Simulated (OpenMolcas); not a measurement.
# A workflow on CH6NPSi (SMILES C1NP[SiH2]1), part 3 of 3

OpenMolcas 26.06.

## 6. The energy along one coordinate at MC-PDFT[tPBE](2,2)/ANO-RCC-VDZP (DKH2, RICD fitting) (run 5)

File step5.input:

```
>>> COPY $CurrDir/step2.RasOrb $Project.RasOrb
>>> ForEach K in (1, 2, 3, 4, 5, 6, 7, 8, 9)
&GATEWAY
Coord=$CurrDir/point$K.xyz
Basis=ANO-RCC-VDZP
Group=NoSym
RICD
&SEWARD
&RASSCF
FileOrb=$Project.RasOrb
Spin=1
Nactel=2 0 0
Inactive=23
Ras2=2
OrbListing=Nothing
&MCPDFT
KSDFT=T:PBE
>>> EndDo
```

On the command line:

```bash
export MOLCAS_MEM=1860
pymolcas step5.input > step5.log
```

Standard output:

```text
--- Start Module: gateway ---

                                              &GATEWAY

                       available to each process: 1.9 GB of memory, 1 thread

++    Symmetry information:
      ---------------------

                    Character Table for C1

                             E
                    a        1  x, y, xy, Rz, z, xz, Ry, yz, Rx, I
--

++    Basis set information:
      ----------------------

      Basis set label: C.ANO-RCC...3S2P1D.

      Electronic valence basis set:
      ------------------
      Associated Effective Charge   6.000000 au
      Associated Actual Charge      6.000000 au
      Nuclear Model: Point charge

      Shell  nPrim  nBasis  Cartesian Spherical Contaminant
         s      14       3        X
         p       9       2        X
         d       4       1                 X

      Basis set label: N.ANO-RCC...3S2P1D.

      Electronic valence basis set:
      ------------------
      Associated Effective Charge   7.000000 au
      Associated Actual Charge      7.000000 au
      Nuclear Model: Point charge

      Shell  nPrim  nBasis  Cartesian Spherical Contaminant
         s      14       3        X
         p       9       2        X
         d       4       1                 X

      Basis set label: P.ANO-RCC...4S3P1D.

      Electronic valence basis set:
      ------------------
      Associated Effective Charge  15.000000 au
      Associated Actual Charge     15.000000 au
      Nuclear Model: Point charge

      Shell  nPrim  nBasis  Cartesian Spherical Contaminant
         s      17       4        X
         p      12       3        X
         d       5       1                 X

      Basis set label: SI.ANO-RCC...4S3P1D.

      Electronic valence basis set:
      ------------------
      Associated Effective Charge  14.000000 au
      Associated Actual Charge     14.000000 au
      Nuclear Model: Point charge

      Shell  nPrim  nBasis  Cartesian Spherical Contaminant
         s      17       4        X
         p      12       3        X
         d       5       1                 X

      Basis set label: H.ANO-RCC...2S1P.

      Electronic valence basis set:
      ------------------
      Associated Effective Charge   1.000000 au
      Associated Actual Charge      1.000000 au
      Nuclear Model: Point charge

      Shell  nPrim  nBasis  Cartesian Spherical Contaminant
         s       8       2        X
         p       4       1        X
--

++    Molecular structure info:
      -------------------------

                    ************************************************
                    **** Cartesian Coordinates / bohr, angstrom ****
                    ************************************************

     Center  Label                x              y              z                     x              y              z
        1      C1              -1.213193       1.295829      -0.462276             -0.641994       0.685723      -0.244626
        2      N2               0.501923       1.510313       1.702405              0.265606       0.799223       0.900874
        3      P3               1.607790      -1.481502       2.478516              0.850806      -0.783977       1.311574
[... 6 lines of this table left out ...]
       10      H10             -1.043684      -3.767126      -2.645855             -0.552294      -1.993477      -1.400126

                    ***************************************
                    *    InterNuclear Distances / bohr    *
                    ***************************************

               1 C1            2 N2            3 P3            4 SI4           5 H5            6 H6
    1 C1       0.000000
    2 N2       2.770103        0.000000
    3 P3       4.931508        3.282719        0.000000
    4 SI4      3.590985        4.595071        4.277381        0.000000
[... 5 lines of this table left out ...]
   10 H10      5.516362        7.010536        6.205930        2.809645        6.826590        5.756955

               7 H7            8 H8            9 H9           10 H10
    7 H7       0.000000
    8 H8       5.362609        0.000000
    9 H9       7.977561        7.361913        0.000000
   10 H10      8.725071        5.867326        4.589181        0.000000

                    *******************************************
                    *    InterNuclear Distances / angstrom    *
                    *******************************************

               1 C1            2 N2            3 P3            4 SI4           5 H5            6 H6
    1 C1       0.000000
    2 N2       1.465875        0.000000
    3 P3       2.609641        1.737140        0.000000
    4 SI4      1.900268        2.431607        2.263493        0.000000
[... 5 lines of this table left out ...]
   10 H10      2.919133        3.709816        3.284037        1.486800        3.612476        3.046449

               7 H7            8 H8            9 H9           10 H10
    7 H7       0.000000
    8 H8       2.837771        0.000000
    9 H9       4.221543        3.895756        0.000000
   10 H10      4.617109        3.104855        2.428490        0.000000

                    **************************************
                    *    Valence Bond Angles / degree    *
                    **************************************
                          Atom centers                 Phi
                      2 N2       1 C1       5 H5       113.03
                      2 N2       1 C1       6 H6       113.45
                      5 H5       1 C1       6 H6       108.78
                      1 C1       2 N2       7 H7       117.56
                      9 H9       4 SI4     10 H10      109.57

[... 151 lines left out ...]
      Convergence after 12 iterations
[... 12 lines left out ...]
      conf/sym  11     Coeff  Weight
[... 14 lines left out ...]
      RASSCF energy for state  1                   -726.97266939
[... 42 lines left out ...]
      Dipole Moment (debye):
[... 113 lines left out ...]
      Wave function energy weight                0.00
[... 288 lines left out ...]
      Nuclear repulsion energy =  222.36955803
[... 89 lines left out ...]
      printout of CI-coefficients larger than  0.05 for root  1
[... 9 lines left out ...]
      *                                                    Final results                                                     *
[... 19 lines left out ...]
::    RASSCF root number  1 Total energy:   -726.98304427
[... 88 lines left out ...]
      Spin density orbitals for root   1 are written to the SPDORB.1 file
[... 117 lines left out ...]
      Total MCPDFT energy for state   1                                  -728.35044275
[... 305 lines left out ...]
      Convergence after 12 iterations
[... 12 lines left out ...]
      conf/sym  11     Coeff  Weight
[... 14 lines left out ...]
      RASSCF energy for state  1                   -726.97859611
[... 42 lines left out ...]
      Dipole Moment (debye):
[... 114 lines left out ...]
      Wave function energy weight                0.00
[... 288 lines left out ...]
      Nuclear repulsion energy =  220.82456260
[... 89 lines left out ...]
      printout of CI-coefficients larger than  0.05 for root  1
[... 9 lines left out ...]
      *                                                    Final results                                                     *
[... 19 lines left out ...]
::    RASSCF root number  1 Total energy:   -726.96078703
[... 88 lines left out ...]
      Spin density orbitals for root   1 are written to the SPDORB.1 file
[... 117 lines left out ...]
      Total MCPDFT energy for state   1                                  -728.32915918
[... 305 lines left out ...]
      Convergence after 12 iterations
[... 12 lines left out ...]
      conf/sym  11     Coeff  Weight
[... 14 lines left out ...]
      RASSCF energy for state  1                   -726.93358093
[... 42 lines left out ...]
      Dipole Moment (debye):
[... 114 lines left out ...]
      Wave function energy weight                0.00
[... 288 lines left out ...]
      Nuclear repulsion energy =  218.92017440
[... 89 lines left out ...]
      printout of CI-coefficients larger than  0.05 for root  1
[... 9 lines left out ...]
      *                                                    Final results                                                     *
[... 19 lines left out ...]
::    RASSCF root number  1 Total energy:   -726.90609868
[... 88 lines left out ...]
      Spin density orbitals for root   1 are written to the SPDORB.1 file
[... 117 lines left out ...]
      Total MCPDFT energy for state   1                                  -728.27284649
[... 305 lines left out ...]
      Convergence after 16 iterations
[... 12 lines left out ...]
      conf/sym  11     Coeff  Weight
[... 14 lines left out ...]
      RASSCF energy for state  1                   -726.88606777
[... 42 lines left out ...]
      Dipole Moment (debye):
[... 114 lines left out ...]
      Wave function energy weight                0.00
[... 288 lines left out ...]
      Nuclear repulsion energy =  217.03811902
[... 89 lines left out ...]
      printout of CI-coefficients larger than  0.05 for root  1
[... 9 lines left out ...]
      *                                                    Final results                                                     *
[... 19 lines left out ...]
::    RASSCF root number  1 Total energy:   -726.87545576
[... 88 lines left out ...]
      Spin density orbitals for root   1 are written to the SPDORB.1 file
[... 117 lines left out ...]
      Total MCPDFT energy for state   1                                  -728.23536527
[... 305 lines left out ...]
      Convergence after 13 iterations
[... 12 lines left out ...]
      conf/sym  11     Coeff  Weight
[... 14 lines left out ...]
      RASSCF energy for state  1                   -726.87217153
[... 42 lines left out ...]
      Dipole Moment (debye):
[... 26 lines left out ...]
      Total       -0.2957  -0.5324   0.0883   0.6003   0.0965   0.0818   0.2174  -0.0024  -0.1255  -0.1283
--

      Natural Bond Order analysis for root number:  1

++    Natural Bond Order analysis
      ---------------------------
      Based on LoProp computed density
      -------------------------------------------------------------------------------------
      Atom A       Atom B       Bond Order
        C1           SI4            0.776
      -------------------------------------------------------------------------------------
      NBO located      1.552 electrons involved in    1 bonds.
      NBO located      0.991 non-bonded electrons on atom C1
      NBO located      1.000 non-bonded electrons on atom N2
      NBO located      1.004 non-bonded electrons on atom P3
      NBO located      0.998 non-bonded electrons on atom P3
      NBO located      1.000 non-bonded electrons on atom P3
      NBO located      0.999 non-bonded electrons on atom P3
      NBO located      1.000 non-bonded electrons on atom P3
      NBO located      0.971 non-bonded electrons on atom SI4
      NBO located      1.001 non-bonded electrons on atom SI4
      NBO located      1.000 non-bonded electrons on atom SI4
      NBO located      0.999 non-bonded electrons on atom SI4
      NBO located      1.000 non-bonded electrons on atom SI4
      The remaining   13.464 electrons are to be considered as diffuse
--

--

      Average orbitals are written to the RASORB file
      Natural orbitals for root   1 are written to the RASORB.1 file
      Spin density orbitals for root   1 are written to the SPDORB.1 file

--- Stop Module: rasscf /rc=_RC_ALL_IS_WELL_ ---
--- Module rasscf spent 6 seconds ---

--- Start Module: mcpdft ---

                                              &MCPDFT

                       available to each process: 1.9 GB of memory, 1 thread

 ###############################################################################
 ###    WARNING: Deprecation warning: KSDF should be replaced                ###
 ###    with FUNC keyword                                                    ###
 ###############################################################################

++    Wave function specifications:
      -----------------------------

      Number of closed shell electrons          46
      Number of electrons in active shells       2
      Max number of holes in RAS1 space          0
      Max nr of electrons in RAS3 space          0
      Number of inactive orbitals               23
      Number of active orbitals                  2
      Number of secondary orbitals              69
      Spin quantum number                      0.0
      State symmetry                             1
      Number of CSFs                             3
      Number of RASSCF root(s) available         1
--

++    Orbital specifications:
      -----------------------

      Symmetry species                           1
                                                 a
      Frozen orbitals                            0
      Inactive orbitals                         23
      Active orbitals                            2
      RAS1 orbitals                              0
      RAS2 orbitals                              2
      RAS3 orbitals                              0
      Secondary orbitals                        69
      Deleted orbitals                           0
      Number of basis functions                 94
--

++    MCPDFT specifications:
      ----------------------

      Cholesky decomposition                     On
      Type of calculation                        MC-PDFT
      On-Top Functional                          T:PBE
      Exchange scaling factor                    1.00
      Correlation scaling factor                 1.00
      Wave function energy weight                0.00
--

      Numerical integration parameters
      --------------------------------
      Radial quadrature type:                         MHL
      Size of radial grid:                            75
      Lebedev angular grid:                           29
      Angular grid pruned with the crowding factor:  3.00E+00
                                 and fading factor:  6.00E+00
      Screening threshold for integral computation:   1.00E-11
      Radial quadrature accuracy:                     1.00E-25
      Maximum batch size:                             128
      AO values are stored on disk

++    DFT functional specifications:
      ------------------------------
      Using Libxc version: 6.2.2
      Please cite the following reference:
      S. Lehtola, C. Steigemann, M. J.T. Oliveira, and M. A.L. Marques.,  SoftwareX 7, 1–5 (2018) doi:10.1016/j.softx.2017.11.002

      * Perdew, Burke & Ernzerhof
        - J. P. Perdew, K. Burke, and M. Ernzerhof.,  Phys. Rev. Lett. 77, 3865 (1996) doi:10.1103/PhysRevLett.77.3865
        - J. P. Perdew, K. Burke, and M. Ernzerhof.,  Phys. Rev. Lett. 78, 1396 (1997) doi:10.1103/PhysRevLett.78.1396
      * Perdew, Burke & Ernzerhof
        - J. P. Perdew, K. Burke, and M. Ernzerhof.,  Phys. Rev. Lett. 77, 3865 (1996) doi:10.1103/PhysRevLett.77.3865
        - J. P. Perdew, K. Burke, and M. Ernzerhof.,  Phys. Rev. Lett. 78, 1396 (1997) doi:10.1103/PhysRevLett.78.1396
--
   File JOBOLD not found -- use JOBIPH.
      The MO-coefficients are taken from the file:
      JOBIPH
 Reference MC-SCF energies taken from JOBIPH

++    MC-PDFT RESULTS, STATE 0001
      ---------------------------

      MCSCF reference energy                                             -726.87217153

      Integrated total density:                                                 48.000
      Integrated alpha density before functional transformation:                24.000
      Integrated  beta density before functional transformation:                24.000
      Integrated alpha density  after functional transformation:                24.981
      Integrated  beta density  after functional transformation:                23.019
      Integrated alpha tau     before functional transformation:                 0.000
      Integrated  beta tau     before functional transformation:                 0.000
      Integrated alpha tau      after functional transformation:                 0.000
      Integrated  beta tau      after functional transformation:                 0.000
      NOTE:
      Densities after transformation are intermediate quantities
      and should not be interpreted as real spin densities

      Exchange energy scaling factor                                          1.000000
      Correlation energy scaling factor                                       1.000000

      Integrated alpha exchange energy                                      -28.767523
      Integrated beta  exchange energy                                      -28.046240
      Integrated  correlation   energy                                       -1.684820

      Nuclear Repulsion energy                                            215.97533790
      CASSCF contribution energy                                         -669.73288239
      On-top energy                                                       -58.49858315

      Total MCPDFT energy for state   1                                  -728.23146554
--

::    MCPDFT root number  1 Total energy:   -728.23146554

--- Stop Module: mcpdft /rc=_RC_ALL_IS_WELL_ ---
--- Module mcpdft spent 2 seconds ---

>>> END FOREACH

.##################.
.# Happy landing! #.
.##################.

    Timing: Wall=118.12 User=107.78 System=9.29
```

It took 2 min on 1 thread of AMD EPYC 7R43 (Zen 3), shared host; peak memory 0.082 GiB.

The scan, from its lowest point:

```
H8–P3 (Å)  energy (kJ/mol)
    1.301             28.1
    1.446              0.0
    1.591             10.5
    1.808             55.9
    2.097            127.5
    2.458            203.7
    2.892            265.5
    3.471            302.1
    4.338            312.4
```

## 7. Summary of results

This closing draws on all 3 parts.

| quantity | value |
| --- | --- |
| run 1, HF/ANO-RCC-MB: total energy | -726.64129 Eh |
| run 1, HF/ANO-RCC-MB: dipole moment | 2.01 D |
| run 1, HF/ANO-RCC-MB: HOMO energy | -10.17 eV |
| run 1, HF/ANO-RCC-MB: LUMO energy | 3.31 eV |
| run 1, HF/ANO-RCC-MB: HOMO–LUMO gap | 13.48 eV |
| run 2, CASSCF(2,2)/ANO-RCC-VDZP: total energy | -726.98304 Eh |
| run 2, CASSCF(2,2)/ANO-RCC-VDZP: dipole moment (CASSCF density) | 1.79 D |
| run 3, CASPT2(2,2)/ANO-RCC-VDZP: lowest energy of the scan | -727.50702 Eh |
| run 4, SC-NEVPT2(2,2)/ANO-RCC-VDZP: lowest energy of the scan | -727.50131 Eh |
| run 5, MC-PDFT[tPBE](2,2)/ANO-RCC-VDZP: lowest energy of the scan | -728.35044 Eh |
